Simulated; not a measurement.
# ZrCu: energies, forces and stress near the listed structure

A set of self-consistent runs on ZrCu under moves of single atoms, further strains and shifts, distortions that keep the symmetry, to map its energy surface near the listed cell.

Program: an electronic-structure code. Level of theory: DFT PBE, scalar-relativistic, plane waves, PAW. These are calculated values, not measurements.

## Step 1: The system as given

The structure is cubic, space group Pm-3m (No. 221). The conventional cell has a = 3.253 Å, b = 3.253 Å, c = 3.253 Å, α = 90.00°, β = 90.00°, γ = 90.00°. Zr (site symmetry m-3m) has 8 Cu at 2.82 Å as nearest neighbours. Cu (site symmetry m-3m) is surrounded by 8 Zr at 2.82 Å.

Structure file:

```xyz
2
Lattice="3.2527 0.0000 0.0000 0.0000 3.2527 0.0000 0.0000 0.0000 3.2527" Properties=species:S:1:pos:R:3 pbc="T T T"
Zr    1.6263    1.6263    1.6263
Cu    0.0000    0.0000    0.0000
```

The structure comes from the Materials Project (structure only).

## Step 2: A distortion of lower symmetry

The change: strain xx, yy, zz, yz, xz, xy = +1.6, +1.6, +1.6, +2.0, -2.0, +2.0 %.

File input.yaml:

```yaml
crystal:
  lattice:
    - [3.3035359189, 0.065053285, -0.065053285]
    - [0.065053285, 3.3035359189, 0.065053285]
    - [-0.065053285, 0.065053285, 3.3035359189]
  atoms:
    - { symbol: Zr, position: [0.5, 0.5, 0.5] }
    - { symbol: Cu, position: [0.0, 0.0, 0.0] }
basis:
  ecutwfc: 420
kpoints:
  mp_grid: { grid: [12, 12, 12] }
hamiltonian:
  xc: pbe
scf:
  occupations: { method: gaussian, width: 0.1 }
output:
  forces: true
  stress: true
  eigenvalues: true
```

Output (excerpt; [...] marks lines left out):

```text
Warning: RAYON_NUM_THREADS=1 ignored (pool sized by the plan → 1); use --threads N
[...]
Pseudopotentials: kind: paw
Pseudopotential: Zr, paw, valence charge 12, recommended cutoff 420 eV (normal), Zr.paw
Pseudopotential: Cu, paw, valence charge 19, recommended cutoff 420 eV (normal), Cu.paw
Functional definition: PBE
[...]
Crystal: 2 atoms, lattice volume = 36.010 Å³
Basis set: ecut = 420 eV, 715 PW (Γ), exchange–correlation on 48×48×48 points (8 copies of the dense FFT grid, shifted against one another)
Bands: 20, of which v1, the nominal top of the filled ones, is band 16 counted from 1 (15 counted from 0)
Symmetry: 12 space group operations
Space group: R-3m (ITA 166), of the structure as read, at distance tolerance 3.3e-5 Å
k-points: 189 of 1728
[...]
SCF iter   1: F=—  HF=-10809.222444 eV  |F-HF|=—  |Δ(HF+E_count)|=         —  Δρ=2.21e-3  dr2=1.11e-3  ethr=1.77e-3  ⟨swp⟩=4.1  Hψ=14444  notcnv=0
[...]
SCF iter   6: F=-10809.222575 eV  HF=-10809.222575 eV  |F-HF|=1.11e-8  |Δ(HF+E_count)|=   3.12e-8  Δρ=3.03e-6  dr2=2.99e-9  ethr=3.23e-10  ⟨swp⟩=4.2  Hψ=12784  notcnv=0
[...]
SCF converged after 6 iterations
Free energy (F): -10809.222575 eV
[...]
E sigma→0 (E₀):  -10809.213936 eV
Entropy (-TS):   -0.017277 eV (-8.639 meV/atom)
Fermi energy:    14.473490 eV
[...]
--- Forces (eV/Å), atoms counted from 1 ---
  atom   1  Zr     0.00000000    -0.00000000     0.00000000
  atom   2  Cu     0.00000000    -0.00000000    -0.00000000
[...]
--- Stress (GPa, compression-positive) ---
       -2.966927      -1.818432       1.818432
       -1.818432      -2.966927      -1.818432
        1.818432      -1.818432      -2.966927
  P = ⅓ Tr σ = -2.9669 GPa (-29.669 kbar)
--- Band table (eV; the first three rows and the last of 189) ---
  k-point 0: bands = ["-98.3647", "-55.7667", "-55.6993", "-55.6993", "-34.4504", "-12.3210", "-12.2664", "-12.2664", "7.4373", "10.5523", "10.5523", "11.4241", "11.6334", "11.6334", "14.4192", "14.4192", "18.2253", "18.2341", "18.2341", "21.1318"]
[...]
```

Run time: 5 s. Hardware: 1 thread of an Arm CPU, shared host; peak memory 0.4 GiB.

## Step 3: A change within the space group

The change: strain xx, yy, zz, yz, xz, xy = -2.4, -2.4, -2.4, +0.0, +0.0, +0.0 %.

File input.yaml:

```yaml
crystal:
  lattice:
    - [3.1737220887, 0.0, 0.0]
    - [0.0, 3.1737220887, 0.0]
    - [0.0, 0.0, 3.1737220887]
  atoms:
    - { symbol: Zr, position: [0.5, 0.5, 0.5] }
    - { symbol: Cu, position: [0.0, 0.0, 0.0] }
basis:
  ecutwfc: 420
kpoints:
  mp_grid: { grid: [14, 14, 14] }
hamiltonian:
  xc: pbe
scf:
  occupations: { method: gaussian, width: 0.1 }
output:
  forces: true
  stress: true
  eigenvalues: true
```

Output (excerpt; [...] marks lines left out):

```text
Warning: RAYON_NUM_THREADS=1 ignored (pool sized by the plan → 1); use --threads N
[...]
Pseudopotentials: kind: paw
Pseudopotential: Zr, paw, valence charge 12, recommended cutoff 420 eV (normal), Zr.paw
Pseudopotential: Cu, paw, valence charge 19, recommended cutoff 420 eV (normal), Cu.paw
Functional definition: PBE
[...]
Crystal: 2 atoms, lattice volume = 31.967 Å³
Basis set: ecut = 420 eV, 619 PW (Γ), exchange–correlation on 48×48×48 points (8 copies of the dense FFT grid, shifted against one another)
Bands: 20, of which v1, the nominal top of the filled ones, is band 16 counted from 1 (15 counted from 0)
Symmetry: 48 space group operations
Space group: Pm-3m (ITA 221), of the structure as read, at distance tolerance 3.2e-5 Å
k-points: 120 of 2744
[...]
SCF iter   1: F=—  HF=-10809.143799 eV  |F-HF|=—  |Δ(HF+E_count)|=         —  Δρ=4.20e-3  dr2=3.63e-3  ethr=1.77e-3  ⟨swp⟩=4.1  Hψ=9154  notcnv=0
[...]
SCF iter   6: F=-10809.143591 eV  HF=-10809.143591 eV  |F-HF|=1.23e-9  |Δ(HF+E_count)|=   1.45e-8  Δρ=2.48e-6  dr2=1.23e-9  ethr=1.60e-10  ⟨swp⟩=3.0  Hψ=7631  notcnv=0
[...]
SCF converged after 6 iterations
Free energy (F): -10809.143591 eV
[...]
E sigma→0 (E₀):  -10809.136961 eV
Entropy (-TS):   -0.013260 eV (-6.630 meV/atom)
Fermi energy:    16.683487 eV
[...]
--- Forces (eV/Å), atoms counted from 1 ---
  atom   1  Zr     0.00000000    -0.00000000    -0.00000000
  atom   2  Cu    -0.00000000     0.00000000     0.00000000
[...]
--- Stress (GPa, compression-positive) ---
       12.993928       0.000000       0.000000
        0.000000      12.993928       0.000000
        0.000000       0.000000      12.993928
  P = ⅓ Tr σ = 12.9939 GPa (129.939 kbar)
--- Band table (eV; the first three rows and the last of 120) ---
  k-point 0: bands = ["-96.4455", "-53.8020", "-53.8020", "-53.8020", "-31.9474", "-9.7414", "-9.7414", "-9.7414", "9.1587", "12.1911", "12.1911", "13.4664", "13.4664", "13.4664", "16.5868", "16.5868", "21.0307", "21.0307", "21.0307", "23.9666"]
[...]
```

Run time: 3.1 s. Hardware: 1 thread of an Arm CPU, shared host; peak memory 0.35 GiB.

## Step 4: A change within a subgroup

The change: strain xx, yy, zz, yz, xz, xy = +1.7, +1.7, +1.7, -1.0, +1.0, -1.0 %; atoms moved by 0.25 Å root mean square, at most 0.25 Å.

File input.yaml:

```yaml
crystal:
  lattice:
    - [3.3094882944, -0.0325266425, 0.0325266425]
    - [-0.0325266425, 3.3094882944, -0.0325266425]
    - [0.0325266425, -0.0325266425, 3.3094882944]
  atoms:
    - { symbol: Zr, position: [0.5443751818, 0.4556248182, 0.5443751818] }
    - { symbol: Cu, position: [-0.0443751818, 0.0443751818, -0.0443751818] }
basis:
  ecutwfc: 420
kpoints:
  mp_grid: { grid: [12, 12, 12] }
hamiltonian:
  xc: pbe
scf:
  occupations: { method: gaussian, width: 0.1 }
output:
  forces: true
  stress: true
  eigenvalues: true
  populations: true
```

Output (excerpt; [...] marks lines left out):

```text
Warning: RAYON_NUM_THREADS=1 ignored (pool sized by the plan → 1); use --threads N
[...]
Pseudopotentials: kind: paw
Pseudopotential: Zr, paw, valence charge 12, recommended cutoff 420 eV (normal), Zr.paw
Pseudopotential: Cu, paw, valence charge 19, recommended cutoff 420 eV (normal), Cu.paw
Functional definition: PBE
[...]
Crystal: 2 atoms, lattice volume = 36.237 Å³
Basis set: ecut = 420 eV, 739 PW (Γ), exchange–correlation on 48×48×48 points (8 copies of the dense FFT grid, shifted against one another)
Bands: 20, of which v1, the nominal top of the filled ones, is band 16 counted from 1 (15 counted from 0)
Symmetry: 6 space group operations
Space group: R3m (ITA 160), of the structure as read, at distance tolerance 3.3e-5 Å
k-points: 189 of 1728 (time reversal used)
[...]
SCF converged after 6 iterations
Free energy (F): -10808.852512 eV
[...]
E sigma→0 (E₀):  -10808.846637 eV
Entropy (-TS):   -0.011751 eV (-5.876 meV/atom)
Fermi energy:    14.334878 eV
[...]
--- Forces (eV/Å), atoms counted from 1 ---
  atom   1  Zr    -1.11957153     1.11957153    -1.11957153
  atom   2  Cu     1.11950844    -1.11950844     1.11950844
[...]
--- Stress (GPa, compression-positive) ---
        3.247470      -3.661391       3.661391
       -3.661391       3.247470      -3.661391
        3.661391      -3.661391       3.247470
  P = ⅓ Tr σ = 3.2475 GPa (32.475 kbar)
--- Band table (eV; the first three rows and the last of 189) ---
  k-point 0: bands = ["-98.7847", "-56.2014", "-56.1103", "-56.1103", "-34.4893", "-12.3973", "-12.3339", "-12.3339", "7.4132", "10.2227", "10.2227", "10.9863", "11.2418", "11.2418", "13.9505", "13.9505", "17.9429", "17.9429", "18.0470", "21.6482"]
[...]
--- Löwdin populations: 2 sites ---
  site symbol       q [e]
     0     Zr     12.1610
     1     Cu     18.5995
  spilling = 0.007724 (of n_electrons = 31.000000)
```

Run time: 12 s. Hardware: 1 thread of an Arm CPU, shared host; peak memory 0.42 GiB.

Site by site:

| atom | Löwdin electrons |
| --- | --- |
| Zr1 | 12.16 |
| Cu2 | 18.60 |

The Löwdin counts miss 0.24 of the 31 electrons, which the atomic orbitals do not span, so they are no charges.

## Step 5: A distortion that keeps the symmetry

Against the listed cell: strain xx, yy, zz, yz, xz, xy = +0.3, +0.3, +0.3, +0.0, +0.0, +0.0 %.

File input.yaml:

```yaml
crystal:
  lattice:
    - [3.2630077223, 0.0, 0.0]
    - [0.0, 3.2630077223, 0.0]
    - [0.0, 0.0, 3.2630077223]
  atoms:
    - { symbol: Zr, position: [0.5, 0.5, 0.5] }
    - { symbol: Cu, position: [0.0, 0.0, 0.0] }
basis:
  ecutwfc: 420
kpoints:
  mp_grid: { grid: [14, 14, 14] }
hamiltonian:
  xc: pbe
scf:
  occupations: { method: gaussian, width: 0.1 }
output:
  forces: true
  stress: true
  eigenvalues: true
```

Output (excerpt; [...] marks lines left out):

```text
Warning: RAYON_NUM_THREADS=1 ignored (pool sized by the plan → 1); use --threads N
[...]
Pseudopotentials: kind: paw
Pseudopotential: Zr, paw, valence charge 12, recommended cutoff 420 eV (normal), Zr.paw
Pseudopotential: Cu, paw, valence charge 19, recommended cutoff 420 eV (normal), Cu.paw
Functional definition: PBE
[...]
Crystal: 2 atoms, lattice volume = 34.742 Å³
Basis set: ecut = 420 eV, 691 PW (Γ), exchange–correlation on 48×48×48 points (8 copies of the dense FFT grid, shifted against one another)
Bands: 20, of which v1, the nominal top of the filled ones, is band 16 counted from 1 (15 counted from 0)
Symmetry: 48 space group operations
Space group: Pm-3m (ITA 221), of the structure as read, at distance tolerance 3.3e-5 Å
k-points: 120 of 2744
[...]
SCF iter   1: F=—  HF=-10809.256309 eV  |F-HF|=—  |Δ(HF+E_count)|=         —  Δρ=2.80e-3  dr2=1.56e-3  ethr=1.77e-3  ⟨swp⟩=4.1  Hψ=9150  notcnv=0
[...]
SCF iter   6: F=-10809.256417 eV  HF=-10809.256417 eV  |F-HF|=2.46e-10  |Δ(HF+E_count)|=   7.68e-9  Δρ=1.39e-6  dr2=2.62e-10  ethr=1.22e-10  ⟨swp⟩=2.6  Hψ=8161  notcnv=0
[...]
SCF converged after 6 iterations
Free energy (F): -10809.256417 eV
[...]
E sigma→0 (E₀):  -10809.249367 eV
Entropy (-TS):   -0.014101 eV (-7.050 meV/atom)
Fermi energy:    15.118718 eV
[...]
--- Forces (eV/Å), atoms counted from 1 ---
  atom   1  Zr     0.00000000    -0.00000000     0.00000000
  atom   2  Cu     0.00000000     0.00000000    -0.00000000
[...]
--- Stress (GPa, compression-positive) ---
        0.871614       0.000000       0.000000
        0.000000       0.871614       0.000000
        0.000000       0.000000       0.871614
  P = ⅓ Tr σ = 0.8716 GPa (8.716 kbar)
--- Band table (eV; the first three rows and the last of 120) ---
  k-point 0: bands = ["-97.7909", "-55.1477", "-55.1477", "-55.1477", "-33.7196", "-11.5426", "-11.5426", "-11.5426", "7.9272", "11.0442", "11.0442", "12.1388", "12.1388", "12.1388", "15.0364", "15.0364", "19.0594", "19.0594", "19.0594", "21.9692"]
[...]
```

It took 3.3 s on 1 thread of an Arm CPU, shared host; peak memory 0.36 GiB.

(Part 1 of 2 ends here.)
